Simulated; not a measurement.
# HgPd: response to a displaced atom

HgPd is deformed so: atom 2 (Pd) moved by (0.000, 0.000, 0.050) Å. What stress and forces result, by LAPW, PAW and all-electron datasets made for the crystal?

Program: an electronic-structure code. Level of theory: DFT PBE, scalar-relativistic. These are calculated values, not measurements.

### 1 The starting structure

Symmetry: P4/mmm, No. 123, tetragonal system. The conventional cell has a = 3.030 Å, b = 3.030 Å, c = 3.692 Å, α = 90.00°, β = 90.00°, γ = 90.00°. Hg (site symmetry 4/mmm) has 8 Pd at 2.83 Å and 4 Hg at 3.03 Å in its first shell of neighbours. Pd (site symmetry 4/mmm) is surrounded by 8 Hg at 2.83 Å and 4 Pd at 3.03 Å.

As a file:

```cif
data_structure
_symmetry_space_group_name_H-M 'P 1'
_symmetry_Int_Tables_number 1
_cell_length_a 3.0300
_cell_length_b 3.0300
_cell_length_c 3.6920
_cell_angle_alpha 90.000
_cell_angle_beta 90.000
_cell_angle_gamma 90.000
_cell_volume 33.89
loop_
_atom_site_label
_atom_site_type_symbol
_atom_site_fract_x
_atom_site_fract_y
_atom_site_fract_z
_atom_site_occupancy
Hg1 Hg 0.00000 0.00000 0.00000 1
Pd1 Pd 0.50000 0.50000 0.50000 1
```

Atoms are numbered in the order of the input: Hg1, Pd2.

### 2 After the deformation

Space group P4/mmm before, P4mm after.

### 3 LAPW, all electrons

The input, input.yaml:

```yaml
crystal:
  lattice:
    - [3.0299525574, 0.0, 0.0]
    - [0.0, 3.0299525574, 0.0]
    - [0.0, 0.0, 3.692]
  atoms:
    - { symbol: Hg, position: [0.0, 0.0, 0.0] }
    - { symbol: Pd, position: [0.5, 0.5, 0.5135427952] }
kpoints:
  mp_grid: { grid: [11, 11, 9] }
scf:
  occupations: { method: fermi_dirac, width: 0.05 }
hamiltonian:
  xc: pbe
  pseudopotentials: { kind: all_electron, lapw: { basis_error: 0.0005 } }
output:
  forces: true
  stress: true
  eigenvalues: true
```

Command:

```sh
> dft run input.yaml --threads 1 --pin off --max-ram 2048MiB --backend cpu --events-out ev --progress --plain --runs-dir out
```

Log (excerpt; [...] marks lines left out):

```text
LAPW: plane waves up to 8.596 Å⁻¹, error target 5.0e-4 eV per atom; small_component_spin mean_spin; Pd in spheres of 1.386 Å, 28 of its electrons in bands, Dirac shells []; Hg in spheres of 1.410 Å, 44 of its electrons in bands, Dirac shells []
[...]
Pseudopotentials: kind: all_electron
Pseudopotential: Hg, LAPW, valence charge 44, Koelling and Harmon's equation, gaussian nucleus
Pseudopotential: Pd, LAPW, valence charge 28, Koelling and Harmon's equation, gaussian nucleus
Functional definition: PBE
[...]
Crystal: 2 atoms, lattice volume = 33.895 Å³
Basis set: ecut = 281.5438294802756 eV, 363 PW (Γ), exchange–correlation at level 2
Bands: 44, of which v1, the nominal top of the filled ones, is band 36 counted from 1 (35 counted from 0)
Symmetry: 8 space group operations
Space group: P4mm (ITA 99), of the structure as read, at distance tolerance 3.2e-5 Å
k-points: 105 of 1089 (time reversal used)
[...]
SCF iter   1: F=—  HF=-671137.746934 eV  |F-HF|=—  |Δ(HF+E_count)|=         —  Δρ=4.26e-2  dr2=6.47e-1  ethr=8.98e-4  ⟨swp⟩=2.2  Hψ=27382  notcnv=0
[...]
SCF iter  11: F=-671136.828443 eV  HF=-671136.828443 eV  |F-HF|=1.09e-7  |Δ(HF+E_count)|=   9.13e-8  Δρ=9.60e-6  dr2=6.01e-8  ethr=5.90e-10  ⟨swp⟩=2.0  Hψ=13247  notcnv=0
[...]
SCF converged after 11 iterations
Free energy (F): -671136.828443 eV
[...]
E sigma→0 (E₀):  -671136.826359 eV
Entropy (-TS):   -0.004168 eV (-2.084 meV/atom)
Fermi energy:    22.704437 eV
[...]
--- Forces (eV/Å), atoms counted from 1 ---
  atom   1  Hg     0.00000000     0.00000000     0.39246463
  atom   2  Pd    -0.00000000     0.00000000    -0.39246770
[...]
--- Stress (GPa, compression-positive) ---
        8.223152       0.000000       0.000000
        0.000000       8.223152       0.000000
        0.000000       0.000000       8.880665
  P = ⅓ Tr σ = 8.4423 GPa (84.423 kbar)
--- Band table (eV; the first three rows and the last of 105) ---
[...]
```

Wall time 83 s (1 thread of Intel Xeon Platinum 8259CL at 2.50GHz (Skylake/Cascade Lake), shared host); peak memory 0.59 GiB.

Result: pressure 8.44 GPa; no gap; largest force 0.392 eV/Å.

### 4 Frozen-core PAW

Changes to input.yaml since step 3:

```diff
@@ -14,3 +14,3 @@
   xc: pbe
-  pseudopotentials: { kind: all_electron, lapw: { basis_error: 0.0005 } }
+  pseudopotentials: { kind: paw }
 output:
@@ -19 +19,2 @@
   eigenvalues: true
+  efg: { contact_densities: true }
```

Command:

```sh
> dft run input.yaml --threads 1 --pin off --max-ram 2048MiB --backend cpu --events-out ev --progress --plain --runs-dir out
```

Log (excerpt; [...] marks lines left out):

```text
Pd, Hg: output.efg is read without spin–orbit coupling, which moves field gradients at and beside such atoms by some per cent and up to a factor of two; PAW files take it under magnetization.noncollinear and magnetization.spin_orbit
[...]
Pseudopotentials: kind: paw
Pseudopotential: Hg, paw, valence charge 20, recommended cutoff 420 eV (normal)
Pseudopotential: Pd, paw, valence charge 18, recommended cutoff 420 eV (normal)
[... 1 set-up line as earlier in the session ...]
[...]
Crystal: 2 atoms, lattice volume = 33.895 Å³
Basis set: ecut = 420 eV, 629 PW (Γ), exchange–correlation on 48×48×50 points (8 copies of the dense FFT grid, shifted against one another)
Bands: 23, of which v1, the nominal top of the filled ones, is band 19 counted from 1 (18 counted from 0)
[... 2 set-up lines as earlier in the session ...]
[...]
Free energy (F): -20786.599394 eV
[...]
E sigma→0 (E₀):  -20786.597311 eV
Entropy (-TS):   -0.004167 eV (-2.084 meV/atom)
Fermi energy:    19.794602 eV
[...]
--- Forces (eV/Å), atoms counted from 1 ---
  atom   1  Hg     0.00000000     0.00000000     0.39285619
  atom   2  Pd    -0.00000000     0.00000000    -0.39285514
[...]
--- Stress (GPa, compression-positive) ---
        8.284799       0.000000       0.000000
        0.000000       8.284799       0.000000
        0.000000       0.000000       8.935140
  P = ⅓ Tr σ = 8.5016 GPa (85.016 kbar)
--- PAW observables at the nuclei: V_zz in 10²¹ V/m², potentials from the cell's mean, atoms counted from 1 ---
  atom   1  Hg V_zz =    -9.260683   η = 0.0000   by run symmetry: allowed
            electrostatic potential = -16800.198163 V   contact ρ = 14129284.952277 e/Å³
  atom   2  Pd V_zz =    +2.415181   η = 0.0000   by run symmetry: allowed
            electrostatic potential = -7256.793866 V   contact ρ = 865627.204971 e/Å³
--- Band table (eV; the first three rows and the last of 105) ---
[... band rows left out ...]
[...]
```

Run time: 7.9 s. Hardware: 1 thread of Intel Xeon Platinum 8259CL at 2.50GHz (Skylake/Cascade Lake), shared host; peak memory 0.5 GiB.

This run gives: pressure 8.50 GPa; no gap; largest force 0.393 eV/Å; Vzz Hg1 -9.26 (η = 0.00), Pd2 2.42 (η = 0.00) (10²¹ V/m²).

### 5 All-electron PAW on datasets made for the crystal

Changes to input.yaml since step 4:

```diff
@@ -14,3 +14,3 @@
   xc: pbe
-  pseudopotentials: { kind: paw }
+  pseudopotentials: { kind: all_electron, datasets: crystal }
 output:
```

Command:

```sh
> dft run input.yaml --threads 1 --pin off --max-ram 2048MiB --backend cpu --events-out ev --progress --plain --runs-dir out
```

Log (excerpt; [...] marks lines left out):

```text
[...]
Pd, Hg: output.efg is read without spin–orbit coupling, which moves field gradients at and beside such atoms by some per cent and up to a factor of two; PAW files take it under magnetization.noncollinear and magnetization.spin_orbit
[...]
[... 1 set-up line as earlier in the session ...]
Pseudopotential: Hg, paw, valence charge 20, recommended cutoff 280 eV (normal), Koelling and Harmon's equation, gaussian nucleus
Pseudopotential: Pd, paw, valence charge 18, recommended cutoff 280 eV (normal), Koelling and Harmon's equation, gaussian nucleus
[... 1 set-up line as earlier in the session ...]
[...]
Crystal: 2 atoms, lattice volume = 33.895 Å³
Basis set: ecut = 280 eV, 363 PW (Γ), exchange–correlation on 36×36×48 points (8 copies of the dense FFT grid, shifted against one another)
Bands: 15, of which v1, the nominal top of the filled ones, is band 11 counted from 1 (10 counted from 0)
[...]
  atom   1  Hg     0.00000000     0.00000000     0.39259232
  atom   2  Pd    -0.00000000     0.00000000    -0.39255682
[...]
--- Stress (GPa, compression-positive) ---
        8.223583       0.000000       0.000000
        0.000000       8.223583       0.000000
        0.000000       0.000000       8.882183
  P = ⅓ Tr σ = 8.4431 GPa (84.431 kbar)
  It holds what live shells' own plane waves past their cutoff add
--- PAW observables at the nuclei: V_zz in 10²¹ V/m², potentials from the cell's mean, atoms counted from 1 ---
  atom   1  Hg V_zz =    -9.218234   η = 0.0000   by run symmetry: allowed
            electrostatic potential = -16800.096969 V   contact ρ = 14120564.014455 e/Å³
  atom   2  Pd V_zz =    +2.397693   η = 0.0000   by run symmetry: allowed
            electrostatic potential = -7256.830166 V   contact ρ = 865637.586043 e/Å³
--- Band table (eV; the first three rows and the last of 105) ---
  k-point 0: bands = ["12.9604", "14.0822", "14.3788", "15.6665", "15.6665", "16.1466", "19.3153", "19.9252", "21.1486", "21.1486", "21.2781", "25.4160", "30.7666"]
[...]
```

Wall time 24 s (1 thread of Intel Xeon Platinum 8259CL at 2.50GHz (Skylake/Cascade Lake), shared host); peak memory 0.72 GiB.

Read from it: pressure 8.44 GPa; no gap; largest force 0.393 eV/Å; Vzz Hg1 -9.22 (η = 0.00), Pd2 2.40 (η = 0.00) (10²¹ V/m²).

### 6 Stress and forces compared

Stress (GPa, compression positive):

| method | xx | yy | zz | yz | xz | xy |
| --- | --- | --- | --- | --- | --- | --- |
| LAPW | 8.22 | 8.22 | 8.88 | 0.00 | 0.00 | 0.00 |
| PAW | 8.28 | 8.28 | 8.94 | 0.00 | 0.00 | 0.00 |
| crystal datasets | 8.22 | 8.22 | 8.88 | 0.00 | 0.00 | 0.00 |

Forces (eV/Å):

```csv
atom,LAPW x,LAPW y,LAPW z,PAW x,PAW y,PAW z,crystal datasets x,crystal datasets y,crystal datasets z
Hg1,0.000,0.000,0.392,0.000,0.000,0.393,0.000,0.000,0.393
Pd2,0.000,0.000,-0.392,0.000,0.000,-0.393,0.000,0.000,-0.393
```

```
          method  pressure (GPa)  largest force (eV/Å)  Vzz Hg1 (10²¹ V/m²)  Vzz Pd2 (10²¹ V/m²)  SCF cycles, by the record's count   time
            LAPW            8.44                 0.392                    –                    –                                 11   83 s
             PAW            8.50                 0.393                -9.26                 2.42                                  6  7.9 s
crystal datasets            8.44                 0.393                -9.22                 2.40                                 11   24 s
```

### 7 Summary of results

| quantity | value |
| --- | --- |
| pressure | LAPW 8.44, PAW 8.50, crystal datasets 8.44 GPa |
| largest shear or deviatoric stress (LAPW) | 0.44 GPa |
| force on Pd2 along the move | -0.392 eV/Å |

**Reading.** No run of the undeformed cell stands beside it, so pressure and stress hold what the given cell had before the change, as far as its symmetry allows. PAW: stress within 0.07 GPa of LAPW, forces within 1 meV/Å. Crystal datasets: stress within 0.01 GPa of LAPW, forces within 1 meV/Å. Spin-orbit coupling is left out, though the cell holds Hg; in elements this heavy it can shift bands and gaps by tenths of an eV.
